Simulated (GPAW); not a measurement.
# LuSi2 in GPAW: convergence with density grid spacing (A)

The system is LuSi2.

```xyz
3
Lattice="3.7500 0.0000 0.0000 -1.8750 3.2476 0.0000 0.0000 0.0000 4.0500" Properties=species:S:1:pos:R:3 pbc="T T T"
Lu    0.0000    0.0000    0.0000
Si    1.8750    1.0825    2.0250
Si    0.0000    2.1651    2.0250
```

* Program: GPAW 26.7.0
* Task: convergence study
* Functional: LDA
* Potentials or basis: the program's PAW data sets (release 1.2.1) made for this functional
* Cutoff: 800 eV
* Basis: pw
* Grid spacing: 0.2 Å
* k mesh: 5 × 5 × 4
* Occupations: fermi-dirac, width 0.05 eV
* Spin: no spin polarisation


Hardware: 1 thread of Arm Neoverse V2, with other jobs on the host.

```
density grid spacing (A)  energy less the tightest run, at zero smearing (meV/atom)  SCF cycles  CPU time (s)  peak memory (GiB)
                    0.24                                                    refused           -             -                  -
                     0.2                                                       0.09          10            14               0.18
                    0.17                                                       0.01          10            17               0.19
                    0.15                                                       0.00          10            21               0.21
                    0.13                                                       0.00          10            25               0.23
                    0.11                                                       0.00          10            40               0.29
                    0.09                                                       0.00          10            61               0.39
```

Against the tightest run, the energy stays within 1 meV/atom from 0.2 on. The tightest run that finished is the yardstick and may itself not be fully converged.

Caveat, for the tightest run too: the k mesh is coarse (spacing up to 0.39 Å⁻¹), so the values aren't converged; one-centre terms of the f shell are cut off. Spin-orbit coupling is left out, which matters for the levels of Lu.
